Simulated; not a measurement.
# K2MnHgF6: symmetry broken, then relaxed, part 4 of 4

Aim: for K2MnHgF6, relax the cell and disturb the structure and relax it again.

DFT PBE+U, scalar-relativistic, plane waves, PAW. Earlier steps stand in the parts before.

## 7. The disturbed cell, one point

Input file input.yaml:

```yaml
crystal:
  lattice:
    - [0.3453037767, 3.7298534047, 4.8126787881]
    - [5.1733399679, -0.0786589342, 5.2366414989]
    - [4.673554907, 3.6540310547, 0.4211261267]
  atoms:
    - { symbol: K, position: [0.2189537719, 0.2503447723, 0.2475614481] }
    - { symbol: K, position: [0.7974309159, 0.7357276071, 0.7151539205] }
    - { symbol: Mn, position: [-0.0089652233, 0.0179079032, 0.0061149976], spin: 4.63 }
    - { symbol: Hg, position: [0.5439514479, 0.5081330662, 0.4429030873] }
    - { symbol: F, position: [0.2844379804, 0.2000800784, 0.7711306553] }
    - { symbol: F, position: [0.2126050183, 0.780740602, 0.8057751173] }
    - { symbol: F, position: [0.7872710411, 0.7944551062, 0.2114813339] }
    - { symbol: F, position: [0.2368075557, 0.7724091842, 0.2336115495] }
    - { symbol: F, position: [0.7298383506, 0.228602034, 0.7797124434] }
    - { symbol: F, position: [0.6976691414, 0.2115996464, 0.2865554469] }
basis:
  ecutwfc: 420
kpoints:
  mp_grid: { grid: [6, 6, 6] }
hamiltonian:
  xc: pbe
  hubbard: { sites: [{ species: Mn, l: d, u_eff: 3.9 }] }
scf:
  occupations: { method: gaussian, width: 0.05 }
output:
  forces: true
  stress: true
  eigenvalues: true
  populations: true
magnetization:
  spin_polarized: true
```

The run is started by

```sh
> dft run input.yaml --threads 2 --pin off --max-ram 5120MiB --backend cpu --events-out ev --progress --plain --runs-dir out
```

The program printed:

```text
Warning: RAYON_NUM_THREADS=2 ignored (pool sized by the plan → 2); use --threads N
K: projections on atomic orbitals take those of the free atom [Ne] 3s2 3p6 4s1, of charge +0.00 (hamiltonian.pseudopotentials.projection_atoms); the dataset's partial waves leave at most 2.3e-7 of an orbital's norm unspanned inside its sphere
Mn: projections on atomic orbitals take those of the free atom [Ne] 3s2 3p6 3d5 4s2, of charge +0.00 (hamiltonian.pseudopotentials.projection_atoms); the dataset's partial waves leave at most 9.0e-7 of an orbital's norm unspanned inside its sphere
Hg: projections on atomic orbitals take those of the free atom [Kr 4d10 4f14] 5s2 5p6 5d10 6s2, of charge +0.00 (hamiltonian.pseudopotentials.projection_atoms); the dataset's partial waves leave at most 1.0e-4 of an orbital's norm unspanned inside its sphere
F: projections on atomic orbitals take those of the free atom [He] 2s2 2p5, of charge +0.00 (hamiltonian.pseudopotentials.projection_atoms); the dataset's partial waves leave at most 1.6e-8 of an orbital's norm unspanned inside its sphere
Engine: dft, x86_64-unknown-linux-gnu
Pseudopotentials: kind: paw
Pseudopotential: K, paw, valence charge 9, recommended cutoff 420 eV (normal), K.paw
Pseudopotential: Mn, paw, valence charge 15, recommended cutoff 420 eV (normal), Mn.paw
Pseudopotential: Hg, paw, valence charge 20, recommended cutoff 420 eV (normal), Hg.paw
Pseudopotential: F, paw, valence charge 7, recommended cutoff 420 eV (normal), F.paw
Functional definition: PBE
  parameter kappa = 0.804
  parameter beta = 0.06672455060314922
  exchange = pbe_x(kappa = kappa, mu = beta*pi^2/3)
  correlation = pbe_c(beta = beta)
Crystal: 10 atoms, lattice volume = 169.285 Å³
Basis set: ecut = 420 eV, 3303 PW (Γ), exchange–correlation on 90×100×80 points (8 copies of the dense FFT grid, shifted against one another)
Bands: 60, of which v1, the nominal top of the filled ones, is band 48 counted from 1 (47 counted from 0)
Symmetry: 1 space group operations
Space group: P1 (ITA 1), of the structure as read, at distance tolerance 5.5e-5 Å
Magnetic group: BNS 1.1 (UNI 1), of the structure as read, at distance tolerance 5.5e-5 Å
k-points: 112 of 216 (time reversal used)
Non-local potential: K, projectors of the file, l = 0: 3, l = 1: 2, l = 2: 2
Non-local potential: Mn, projectors of the file, l = 0: 3, l = 1: 2, l = 2: 3, l = 3: 1
Non-local potential: Hg, projectors of the file, l = 0: 3, l = 1: 2, l = 2: 2, l = 3: 1
Non-local potential: F, projectors of the file, l = 0: 2, l = 1: 2, l = 2: 1
PAW form: soft (Blöchl's): semilocal exchange-correlation on the pseudo side does not see the compensation charge
PAW one-centre angular grid: K, 110 points (default); XC on 64 Gauss nodes
PAW one-centre angular grid: Mn, 590 points (default); XC on 64 Gauss nodes
PAW one-centre angular grid: Hg, 590 points (default); XC on 64 Gauss nodes
PAW one-centre angular grid: F, 110 points (default); XC on 64 Gauss nodes
Initial density: superposition of atomic densities (chi_scale 0.1, normalization cell, long waves kept (reshape's long-wave potential 0.05 eV rms))
Starting moments: Σ|m| = 4.63 μB on 1 of 10 sites
Initial wavefunctions: pseudopotential atomic-orbital guess
Functional: x = pbe(κ = 0.804, μ = 0.2195149727645171), c = pbe(β = 0.06672455060314922)
SCF iter   1: F=—  HF=-25662.725861 eV  |F-HF|=—  |Δ(HF+E_count)|=         —  Δρ=2.85e-1 (↑1.34e-1 ↓2.85e-1)  dr2=2.87e2  dr2_m=1.44e1  M=1.779 μB ∫|m|=1.834 μB  β_m=0.30  ethr=3.10e-3  ⟨swp⟩=7.4  Hψ=56305  notcnv=0  defer=132
preconditioner: auto → Kerker (q_TF=auto, 2.478 Å⁻¹)  [metal: Δε(μ)=0.001 eV  Ē_g=12.977 eV  σ=0.050 eV  W_gap=0.01  n_scr=46 (ndim 8)  ℏωp=24.7 eV  f_vac=0.066  D(μ)=17.37/eV (n_scr^D=224)]
spin=Collinear: Kerker preconditioning applied to the charge; magnetization (m = ρ↑ − ρ↓) channel mixes plain (no charge-response kernel on spin).
SCF iter   2: F=—  HF=-25645.607414 eV  |F-HF|=—  |Δ(HF+E_count)|=    1.71e1  Δρ=9.23e-2 (↑9.23e-2 ↓6.87e-2)  dr2=4.12e1  dr2_m=7.74e-1  M=3.000 μB ∫|m|=3.697 μB  β_m=0.30  ethr=3.10e-3  ⟨swp⟩=7.1  Hψ=48630  notcnv=0  defer=1399
SCF iter   3: F=—  HF=-25641.539891 eV  |F-HF|=—  |Δ(HF+E_count)|=    4.07e0  Δρ=4.75e-2 (↑3.54e-2 ↓4.75e-2)  dr2=6.60e0  dr2_m=1.37e0  M=4.744 μB ∫|m|=4.770 μB  β_m=1.00  ethr=3.10e-3  ⟨swp⟩=4.1  Hψ=29203  notcnv=0  defer=1515
SCF iter   4: F=—  HF=-25640.376866 eV  |F-HF|=—  |Δ(HF+E_count)|=    1.16e0  Δρ=1.75e-2 (↑1.75e-2 ↓1.39e-2)  dr2=1.79e0  dr2_m=1.24e-1  M=4.995 μB ∫|m|=5.017 μB  β_m=1.00  ethr=3.10e-3  ⟨swp⟩=3.5  Hψ=26380  notcnv=0  defer=1376
SCF iter   5: F=—  HF=-25640.376420 eV  |F-HF|=—  |Δ(HF+E_count)|=   4.46e-4  Δρ=1.09e-2 (↑1.09e-2 ↓9.27e-3)  dr2=9.13e-1  dr2_m=9.08e-3  M=5.000 μB ∫|m|=5.027 μB  β_m=0.30  ethr=1.89e-3  ⟨swp⟩=3.1  Hψ=21987  notcnv=0  defer=1351
Mixer restart at iter 5: flushing history
spin-set hold released at iteration 5 (site moments contracting): the magnetisation degrees of freedom join the quasi-Newton model from the next iteration; the mixer history was flushed
SCF iter   6: F=—  HF=-25640.527215 eV  |F-HF|=—  |Δ(HF+E_count)|=   1.51e-1  Δρ=7.31e-3 (↑7.31e-3 ↓6.70e-3)  dr2=6.33e-1  dr2_m=3.92e-3  M=5.000 μB ∫|m|=5.029 μB  β_m=0.65  ethr=9.61e-4  ⟨swp⟩=3.1  Hψ=14623  notcnv=0  defer=1341
SCF iter   7: F=—  HF=-25640.607490 eV  |F-HF|=—  |Δ(HF+E_count)|=   8.03e-2  Δρ=4.59e-3 (↑4.59e-3 ↓3.47e-3)  dr2=1.99e-1  dr2_m=4.09e-3  M=5.000 μB ∫|m|=5.031 μB  β_m=0.69  ethr=6.66e-4  ⟨swp⟩=4.4  Hψ=24236  notcnv=0  defer=1341
SCF iter   8: F=—  HF=-25640.551445 eV  |F-HF|=—  |Δ(HF+E_count)|=   5.60e-2  Δρ=1.91e-3 (↑1.91e-3 ↓1.72e-3)  dr2=6.72e-2  dr2_m=1.93e-4  M=5.000 μB ∫|m|=5.032 μB  β_m=0.85  ethr=2.10e-4  ⟨swp⟩=4.7  Hψ=27601  notcnv=0  defer=1226
SCF iter   9: F=—  HF=-25640.535527 eV  |F-HF|=—  |Δ(HF+E_count)|=   1.59e-2  Δρ=1.32e-3 (↑1.28e-3 ↓1.32e-3)  dr2=1.24e-2  dr2_m=1.84e-5  M=5.000 μB ∫|m|=5.031 μB  β_m=0.79  ethr=7.08e-5  ⟨swp⟩=4.2  Hψ=23304  notcnv=0  defer=1222
SCF iter  10: F=—  HF=-25640.533016 eV  |F-HF|=—  |Δ(HF+E_count)|=   2.51e-3  Δρ=5.89e-4 (↑5.89e-4 ↓4.81e-4)  dr2=2.40e-3  dr2_m=5.43e-5  M=5.000 μB ∫|m|=5.030 μB  β_m=0.90  ethr=1.31e-5  ⟨swp⟩=2.5  Hψ=22602  notcnv=0  defer=1223
SCF iter  11: F=—  HF=-25640.533516 eV  |F-HF|=—  |Δ(HF+E_count)|=   4.99e-4  Δρ=2.69e-4 (↑2.69e-4 ↓2.09e-4)  dr2=4.62e-4  dr2_m=6.37e-6  M=5.000 μB ∫|m|=5.030 μB  β_m=0.95  ethr=2.53e-6  ⟨swp⟩=2.5  Hψ=22272  notcnv=0  defer=1220
SCF iter  12: F=—  HF=-25640.533765 eV  |F-HF|=—  |Δ(HF+E_count)|=   2.49e-4  Δρ=2.41e-4 (↑2.41e-4 ↓1.99e-4)  dr2=1.96e-4  dr2_m=5.99e-6  M=5.000 μB ∫|m|=5.031 μB  β_m=0.77  ethr=4.86e-7  ⟨swp⟩=2.0  Hψ=22656  notcnv=0  defer=1217
SCF iter  13: F=—  HF=-25640.533748 eV  |F-HF|=—  |Δ(HF+E_count)|=   1.75e-5  Δρ=3.56e-5 (↑3.33e-5 ↓3.56e-5)  dr2=9.44e-6  dr2_m=1.58e-7  M=5.000 μB ∫|m|=5.031 μB  β_m=0.89  ethr=2.06e-7  ⟨swp⟩=2.1  Hψ=22502  notcnv=0  defer=1211
SCF iter  14: F=—  HF=-25640.533760 eV  |F-HF|=—  |Δ(HF+E_count)|=   1.25e-5  Δρ=9.83e-6 (↑9.83e-6 ↓9.01e-6)  dr2=1.28e-6  dr2_m=4.46e-9  M=5.000 μB ∫|m|=5.031 μB  β_m=0.94  ethr=9.93e-9  ⟨swp⟩=2.0  Hψ=19934  notcnv=0  defer=1210
SCF iter  15: F=—  HF=-25640.533761 eV  |F-HF|=—  |Δ(HF+E_count)|=   6.36e-7  Δρ=7.08e-6 (↑7.08e-6 ↓5.93e-6)  dr2=3.45e-7  dr2_m=8.82e-9  M=5.000 μB ∫|m|=5.031 μB  β_m=0.97  ethr=1.34e-9  ⟨swp⟩=2.0  Hψ=19006  notcnv=0  defer=1210
SCF iter  16: F=—  HF=-25640.533761 eV  |F-HF|=—  |Δ(HF+E_count)|=   8.76e-8  Δρ=6.13e-6 (↑6.13e-6 ↓6.10e-6)  dr2=2.20e-7  dr2_m=4.13e-10  M=5.000 μB ∫|m|=5.031 μB  β_m=0.87  ethr=1.05e-10  ⟨swp⟩=14.0  Hψ=64788  notcnv=0
Error: SIGTERM received: cancelled by the caller after 16 completed SCF iterations
```

Run time: 5.2 min. Hardware: 2 threads of Intel Xeon at 2.50GHz (Skylake/Cascade Lake), shared host.

It was stopped at the time limit.

## 8. What came out

The summary covers parts 1 to 4. Changes of volume or cell count from the first structure of part 1.

```
                                                                               quantity                                                                      value
                                                            relaxed cell (conventional)  a = 8.860 Å, b = 8.860 Å, c = 8.860 Å, α = 90.00°, β = 90.00°, γ = 90.00°
                                                                   space group (0.01 Å)                                                            Fm-3m (No. 225)
                                                                                 volume                                                              17.39 Å³/atom
                                                                           total moment                                                               5.00 μB/cell
all atoms moved at random, sigma 0.15 A a component, cell strained at random, sigma 0.1                                                                    timeout
```

**Reading.** The relaxed volume is 0.8 % larger than at the start. This part did not finish, so it gives no result. Other magnetic orders or occupations could lie lower; they were not searched in full. These runs have no spin-orbit coupling; with Hg it would split and shift bands.
